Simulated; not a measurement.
**TiSi: a test of stability by relaxation**

Aim: for TiSi, disturb the structure and relax it again and break the symmetry and see whether a relaxation comes back.

Computed with an electronic-structure code (DFT PBEsol, scalar-relativistic, plane waves, PAW, unless a step's input says otherwise).

2 further runs of the same task are left out: 2 set aside as unsound or not needed.

### 1 The system as given

The structure is orthorhombic, space group Cmmm (No. 65). Conventional cell: a = 3.605 Å, b = 4.133 Å, c = 3.793 Å, α = 90.00°, β = 90.00°, γ = 90.00°. Ti (site symmetry mmm) is surrounded by 8 Si at 2.62 to 2.80 Å and 4 Ti at 2.74 Å. Around Si (site symmetry mmm) lie 8 Ti at 2.62 to 2.80 Å and 4 Si at 2.74 Å.

Structure file:

```
CELL_PARAMETERS angstrom
3.60534 0.00000 -3.79270
3.60534 0.00000 3.79270
-3.60534 -4.13258 0.00000
ATOMIC_POSITIONS crystal
Ti 0.25000 0.25000 0.50000
Ti 0.25000 0.25000 0.00000
Ti 0.75000 0.75000 0.50000
Ti 0.75000 0.75000 0.00000
Si 0.25000 0.75000 0.50000
Si 0.25000 0.75000 0.00000
Si 0.75000 0.25000 0.50000
Si 0.75000 0.25000 0.00000
```

It goes back to an entry of the Materials Project, which need not be the stable form.

It is built from the cell relaxed beforehand with the same method (14.13 Å³/atom).

### 2 The reference: the undisturbed cell on the scan's mesh

input.yaml

```yaml
crystal:
  lattice:
    - [3.605339452, 0.0, -3.792704481]
    - [3.605339452, 0.0, 3.792704481]
    - [-3.605339452, -4.1325752562, 0.0]
  atoms:
    - { symbol: Ti, position: [0.25, 0.25, 0.5] }
    - { symbol: Ti, position: [0.25, 0.25, 0.0] }
    - { symbol: Ti, position: [0.75, 0.75, 0.5] }
    - { symbol: Ti, position: [0.75, 0.75, 0.0] }
    - { symbol: Si, position: [0.25, 0.75, 0.5] }
    - { symbol: Si, position: [0.25, 0.75, 0.0] }
    - { symbol: Si, position: [0.75, 0.25, 0.5] }
    - { symbol: Si, position: [0.75, 0.25, 0.0] }
basis:
  ecutwfc: 420
kpoints:
  mp_grid: { grid: [8, 8, 8] }
hamiltonian:
  xc: pbesol
scf:
  occupations: { method: gaussian, width: 0.15 }
output:
  forces: true
  stress: true
  eigenvalues: true
  write_density: true
  write_potential: true
  elf: true
  volumetric_format: npy
```

Command:

```bash
$ dft run input.yaml --threads 2 --pin off --max-ram 5120MiB --backend cpu --events-out ev --progress --plain --runs-dir out
```

What it wrote:

```text
Warning: RAYON_NUM_THREADS=2 ignored (pool sized by the plan → 2); use --threads N
Engine: dft, x86_64-unknown-linux-gnu
Pseudopotentials: kind: paw
Pseudopotential: Ti, paw, valence charge 12, recommended cutoff 420 eV (normal), Ti.paw
Pseudopotential: Si, paw, valence charge 4, recommended cutoff 420 eV (normal), Si.paw
Functional definition: PBEsol
  exchange = pbesol_x
  correlation = pbesol_c
Crystal: 8 atoms, lattice volume = 113.018 Å³
Basis set: ecut = 420 eV, 2217 PW (Γ), exchange–correlation on 72×72×80 points (8 copies of the dense FFT grid, shifted against one another)
Bands: 40, of which v1, the nominal top of the filled ones, is band 32 counted from 1 (31 counted from 0)
Symmetry: 32 space group operations
Space group: Cmmm (ITA 65), of the structure as read, at distance tolerance 4.8e-5 Å
k-points: 95 of 512
Non-local potential: Ti, projectors of the file, l = 0: 3, l = 1: 2, l = 2: 3, l = 3: 1
Non-local potential: Si, projectors of the file, l = 0: 2, l = 1: 2, l = 2: 2
PAW form: soft (Blöchl's): semilocal exchange-correlation on the pseudo side does not see the compensation charge
PAW frozen core: Ti, regenerated for the run's functional, and the local potential with it (the file was generated under x = pbe(κ = 0.804, μ = 0.2195149727645171), c = pbe(β = 0.06672455060314922))
PAW frozen core: Si, regenerated for the run's functional, and the local potential with it (the file was generated under x = pbe(κ = 0.804, μ = 0.2195149727645171), c = pbe(β = 0.06672455060314922))
PAW one-centre angular grid: Ti, 590 points (default); XC on 64 Gauss nodes
PAW one-centre angular grid: Si, 110 points (default); XC on 64 Gauss nodes
Initial density: superposition of atomic densities (neutral atoms: chi_scale 0, normalization atom), corrected by the library's trained network
Initial wavefunctions: pseudopotential atomic-orbital guess
Functional: x = pbesol(κ = 0.804, μ = 0.12345679012345678), c = pbesol(β = 0.046)
SCF iter   1: F=—  HF=-12386.569759 eV  |F-HF|=—  |Δ(HF+E_count)|=         —  Δρ=6.38e-3  dr2=3.06e-2  ethr=1.77e-3  ⟨swp⟩=5.6  Hψ=15515  notcnv=0
preconditioner: auto → Kerker (q_TF=auto, 2.482 Å⁻¹)  [metal: Δε(μ)=0.006 eV  Ē_g=5.344 eV  σ=0.150 eV  W_gap=0.02  n_scr=26 (ndim 8)  ℏωp=19.8 eV  f_vac=0.000  D(μ)=4.51/eV (n_scr^D=34)]
SCF iter   2: F=—  HF=-12386.560807 eV  |F-HF|=—  |Δ(HF+E_count)|=   8.95e-3  Δρ=2.74e-3  dr2=5.94e-3  ethr=4.78e-5  ⟨swp⟩=2.9  Hψ=7742  notcnv=0  defer=25
SCF iter   3: F=—  HF=-12386.559321 eV  |F-HF|=—  |Δ(HF+E_count)|=   1.49e-3  Δρ=8.13e-4  dr2=7.65e-4  ethr=9.28e-6  ⟨swp⟩=2.8  Hψ=6458  notcnv=0  defer=25
SCF iter   4: F=—  HF=-12386.559130 eV  |F-HF|=—  |Δ(HF+E_count)|=   1.92e-4  Δρ=6.88e-5  dr2=4.55e-6  ethr=1.19e-6  ⟨swp⟩=2.0  Hψ=4903  notcnv=0  defer=25
SCF iter   5: F=—  HF=-12386.559111 eV  |F-HF|=—  |Δ(HF+E_count)|=   1.89e-5  Δρ=1.67e-5  dr2=1.82e-7  ethr=7.11e-9  ⟨swp⟩=2.0  Hψ=5280  notcnv=0  defer=26
SCF iter   6: F=-12386.559111 eV  HF=-12386.559111 eV  |F-HF|=1.75e-9  |Δ(HF+E_count)|=   2.92e-8  Δρ=2.56e-6  dr2=6.59e-9  ethr=1.56e-10  ⟨swp⟩=11.2  Hψ=22011  notcnv=0
SCF 1 converged in 6 iterations: F = -12386.559111 eV  dr2 = 6.59e-9
SCF converged after 6 iterations
Free energy (F): -12386.559111 eV
Harris-Foulkes:  -12386.559111 eV  (|F-HF|=1.75e-9)
Internal energy: -12386.508327 eV  (E = F + TS)
E sigma→0 (E₀):  -12386.533719 eV
Entropy (-TS):   -0.050783 eV (-6.348 meV/atom)
Fermi energy:    13.856089 eV
--- Per-component energies (eV) ---
  E_band       = -479.491664
  E_kinetic    = 1272.831004
  E_local      = -3775.162867  (includes V_loc(G=0)·N_el)
  E_nonlocal   = 141.323627
  E_hartree    = 1632.696670
  E_xc         = -616.598388
  E_vxc        = -688.027546  (∫ρ·V_xc dr)
  E_paw        = -6087.987942  (= ΣΔE_a)
  E_vpaw       = -695.851233  (= ΣTr[D̂ρ^β])
  E_aug_tail   = 0.000501  (compensation charges beyond the density's cutoff)
  E_ewald      = -4954.294711
  E_core_change = 0.683780  (= ΣΔE_core)
  E_smearing   = -0.050783  (= −TS)
  E_closure    = 0.000000  (closes the sum)
  Σ components = -12386.559111   (vs F -12386.559111, Δ=0.00e0)
--- Forces (eV/Å), atoms counted from 1 ---
  atom   1  Ti     0.00000000    -0.00000000     0.00000000
  atom   2  Ti    -0.00000000     0.00000000    -0.00000000
  atom   3  Ti     0.00000000     0.00000000     0.00000000
  atom   4  Ti     0.00000000    -0.00000000     0.00000000
  atom   5  Si     0.00000000     0.00000000     0.00000000
  atom   6  Si     0.00000000     0.00000000     0.00000000
  atom   7  Si    -0.00000000     0.00000000     0.00000000
  atom   8  Si    -0.00000000     0.00000000     0.00000000
  max |Σ_I F_I| component: 7.78e-28 eV/Å
--- Stress (GPa, compression-positive) ---
        0.066731      -0.000000       0.000000
        0.000000       0.029791       0.000000
       -0.000000      -0.000000       0.048887
  P = ⅓ Tr σ = 0.0485 GPa (0.485 kbar)
--- Band table (eV; the first three rows and the last of 95) ---
  k-point 0: bands = ["-42.5340", "-42.4457", "-42.4457", "-42.3671", "-19.1943", "-19.1943", "-19.1335", "-19.0649", "-19.0555", "-19.0122", "-19.0122", "-18.9038", "-18.6002", "-18.4927", "-18.4927", "-18.4874", "1.8726", "5.7869", "5.7869", "8.0434", "8.8554", "8.8554", "10.1097", "11.2279", "11.2279", "11.2787", "12.0264", "12.0758", "12.0758", "12.1830", "12.4977", "12.6024", "12.8731", "13.4215", "15.2145", "15.2145", "15.6290", "15.6849", "15.6849", "15.8462"]
  k-point 1: bands = ["-42.5277", "-42.4458", "-42.4458", "-42.3735", "-19.1682", "-19.1682", "-19.1112", "-19.0587", "-19.0388", "-19.0125", "-19.0125", "-18.9099", "-18.6181", "-18.5194", "-18.5194", "-18.5146", "2.0124", "5.6869", "5.6869", "7.4716", "9.1304", "9.1304", "10.2779", "10.8229", "10.8229", "11.4001", "11.9768", "12.2613", "12.5264", "12.5264", "12.6723", "12.7183", "13.0183", "13.4927", "15.2069", "15.2069", "15.5285", "15.6539", "15.6539", "15.7608"]
  k-point 2: bands = ["-42.5096", "-42.4460", "-42.4460", "-42.3916", "-19.0938", "-19.0938", "-19.0469", "-19.0411", "-19.0133", "-19.0133", "-18.9907", "-18.9272", "-18.6688", "-18.5952", "-18.5952", "-18.5907", "2.4263", "5.4846", "5.4846", "6.3148", "9.8371", "9.8371", "10.2967", "10.2967", "10.7125", "11.7159", "11.8776", "12.3873", "12.4795", "12.8488", "13.1767", "13.1767", "13.6999", "13.9221", "15.0531", "15.0531", "15.1814", "15.1814", "15.2514", "15.7831"]
  k-point 94: bands = ["-42.4490", "-42.4490", "-42.4478", "-42.4478", "-19.0214", "-19.0214", "-18.9794", "-18.9794", "-18.8866", "-18.8866", "-18.8287", "-18.8287", "-18.8224", "-18.8224", "-18.8139", "-18.8139", "4.6490", "4.6490", "4.8815", "4.8815", "9.2228", "9.2228", "11.4911", "11.4911", "11.4941", "11.4941", "11.6524", "11.6524", "11.9264", "11.9264", "14.4295", "14.4295", "14.6484", "14.6484", "14.6966", "14.6966", "15.2297", "15.2297", "15.2656", "15.2656"]
```

It took 29 s on 2 threads of Intel Xeon at 2.50GHz (Skylake/Cascade Lake), shared host; peak memory 0.64 GiB.

Density in a lattice plane of the grid's cell (edges 5.23 and 5.48 Å, at 0.250 of the third edge), which holds Ti and Si.

Ten even steps from '0' (0.07 e/Å³) to '9' (9.92 e/Å³):
```
0014787410000000000000
0013553100000000000000
0001110000000000000000
0000000000000000000000
0000000000000000000000
0000000000000000000000
0000001110000000000000
0000135531000000000000
0001478741000000000000
0003799730000000000000
0014787410000000000000
0013553100000000000000
0001110000000000000000
0000000000000000000000
0000000000000000000000
0000000000000000000000
0000001110000000000000
0000135531000000000000
0001478741000000000000
0003799730000000000000
```
Columns run along the first of these edges and rows up along the second, over one cell in 22 and 20 even steps from the bottom left corner. Atoms in the plane (fractional): Ti at (0.25, 0.50), Ti at (0.25, 0.00), Si at (0.75, 0.50), Si at (0.75, 0.00).

ELF in the same plane.

Ten even steps from ' ' (0.05) to '@' (0.76):
```
::..++##++::==##++..::##@@@@++------==%%@@**
....++####%%%%++::::++%%@@%%**====++%%@@##==
..  ::==****==::::==##%%@@%%##**##%%%%##**--
..    ..::--::----==++##%%%%%%%%%%%%##**++--
==::::::::----::::::::==++**############**++
##++==----::--::..    ..--++**##%%%%%%%%%%%%
@@##==::::==****==::  ..--**##%%%%##**##%%@@
@@++::::++%%%%####++....==##@@##++----++%%@@
##::..++##==::++%%++..::**@@%%++------++%%@@
==..--##++    ++##--..==%%@@**--++++--**@@%%
::..++##++::==##++..::##@@@@++------==%%@@**
....++####%%%%++::::++%%@@%%**====++%%@@##==
..  ::==****==::::==##%%@@%%##**##%%%%##**--
..    ..::--::----==++##%%%%%%%%%%%%##**++--
==::::::::----::::::::==++**############**++
##++==----::--::..    ..--++**##%%%%%%%%%%%%
@@##==::::==****==::  ..--**##%%%%##**##%%@@
@@++::::++%%%%####++....==##@@##++----++%%@@
##::..++##==::++%%++..::**@@%%++------++%%@@
==..--##++    ++##--..==%%@@**--++++--**@@%%
```
Columns run along the first of these edges and rows up along the second, over one cell in 22 and 20 even steps from the bottom left corner. Atoms in the plane (fractional): Ti at (0.25, 0.50), Ti at (0.25, 0.00), Si at (0.75, 0.50), Si at (0.75, 0.00).

Both are smooth fields of the valence electrons: close to the nuclei they are not physical.

Maxima of ELF outside the ion cores: 0.81 beside Si, off the lines to its neighbours, 0.9 Å from Si.

The cell is repeated 4 times, 8 atoms in all. Reference values: F = -12386.5591 eV; pressure 0.05 GPa; largest force 0.000 eV/Å; gap on the mesh none (metal).

### 3 The disturbance

All atoms moved at random, sigma 0.02 Å a component. Displacements in the unstrained cell, with the mean shift removed:

| atom | ux (Å) | uy (Å) | uz (Å) |
| --- | --- | --- | --- |
| Ti1 | -0.019 | -0.007 | -0.004 |
| Ti2 | -0.026 | 0.031 | 0.001 |
| Ti3 | 0.004 | -0.026 | -0.006 |
| Ti4 | -0.024 | -0.023 | 0.028 |
| Si5 | 0.029 | 0.021 | -0.025 |
| Si6 | 0.026 | -0.011 | 0.006 |
| Si7 | -0.016 | 0.033 | 0.005 |
| Si8 | 0.025 | -0.018 | -0.006 |

### 4 The disturbed cell, one point

input.yaml

```yaml
crystal:
  lattice:
    - [3.605339452, 0.0, -3.792704481]
    - [3.605339452, 0.0, 3.792704481]
    - [-3.605339452, -4.1325752562, 0.0]
  atoms:
    - { symbol: Ti, position: [0.2487362613, 0.2477104184, 0.5017086333] }
    - { symbol: Ti, position: [0.2426143355, 0.2429092966, -0.0073996924] }
    - { symbol: Ti, position: [0.754380998, 0.7528637272, 0.5062358504] }
    - { symbol: Ti, position: [0.7457561484, 0.7530652621, 0.0054985974] }
    - { symbol: Si, position: [0.2547683141, 0.748259169, 0.4948934593] }
    - { symbol: Si, position: [0.2542552602, 0.7557873491, 0.0027498012] }
    - { symbol: Si, position: [0.7430987159, 0.2444795649, 0.4919970779] }
    - { symbol: Si, position: [0.7563899667, 0.2549252126, 0.0043162729] }
basis:
  ecutwfc: 420
kpoints:
  mp_grid: { grid: [8, 8, 8] }
hamiltonian:
  xc: pbesol
scf:
  occupations: { method: gaussian, width: 0.15 }
output:
  forces: true
  stress: true
  eigenvalues: true
```

Command:

```bash
$ dft run input.yaml --threads 2 --pin off --max-ram 5120MiB --backend cpu --events-out ev --progress --plain --runs-dir out
```

What it wrote, shortened:

```text
Warning: RAYON_NUM_THREADS=2 ignored (pool sized by the plan → 2); use --threads N
[...]
[... 4 set-up lines as earlier in the session ...]
[...]
Crystal: 8 atoms, lattice volume = 113.018 Å³
[...]
  atom   5  Si    -0.26271558    -0.01497209     0.12675767
  atom   6  Si    -0.44398680     0.06685689    -0.03604850
  atom   7  Si     0.11823143    -0.15864885     0.07454386
  atom   8  Si    -0.23210589     0.04107818     0.16579468
[...]
--- Stress (GPa, compression-positive) ---
        0.273514      -0.044574      -0.078507
       -0.044574       0.166141      -0.086938
       -0.078507      -0.086939       0.228697
  P = ⅓ Tr σ = 0.2228 GPa (2.228 kbar)
--- Band table (eV; the first three rows and the last of 260) ---
[...]
```

Run time: 89 s. Hardware: 2 threads of Intel Xeon at 2.50GHz (Skylake/Cascade Lake), shared host; peak memory 1 GiB.

(Continued in part 2 of 3.)
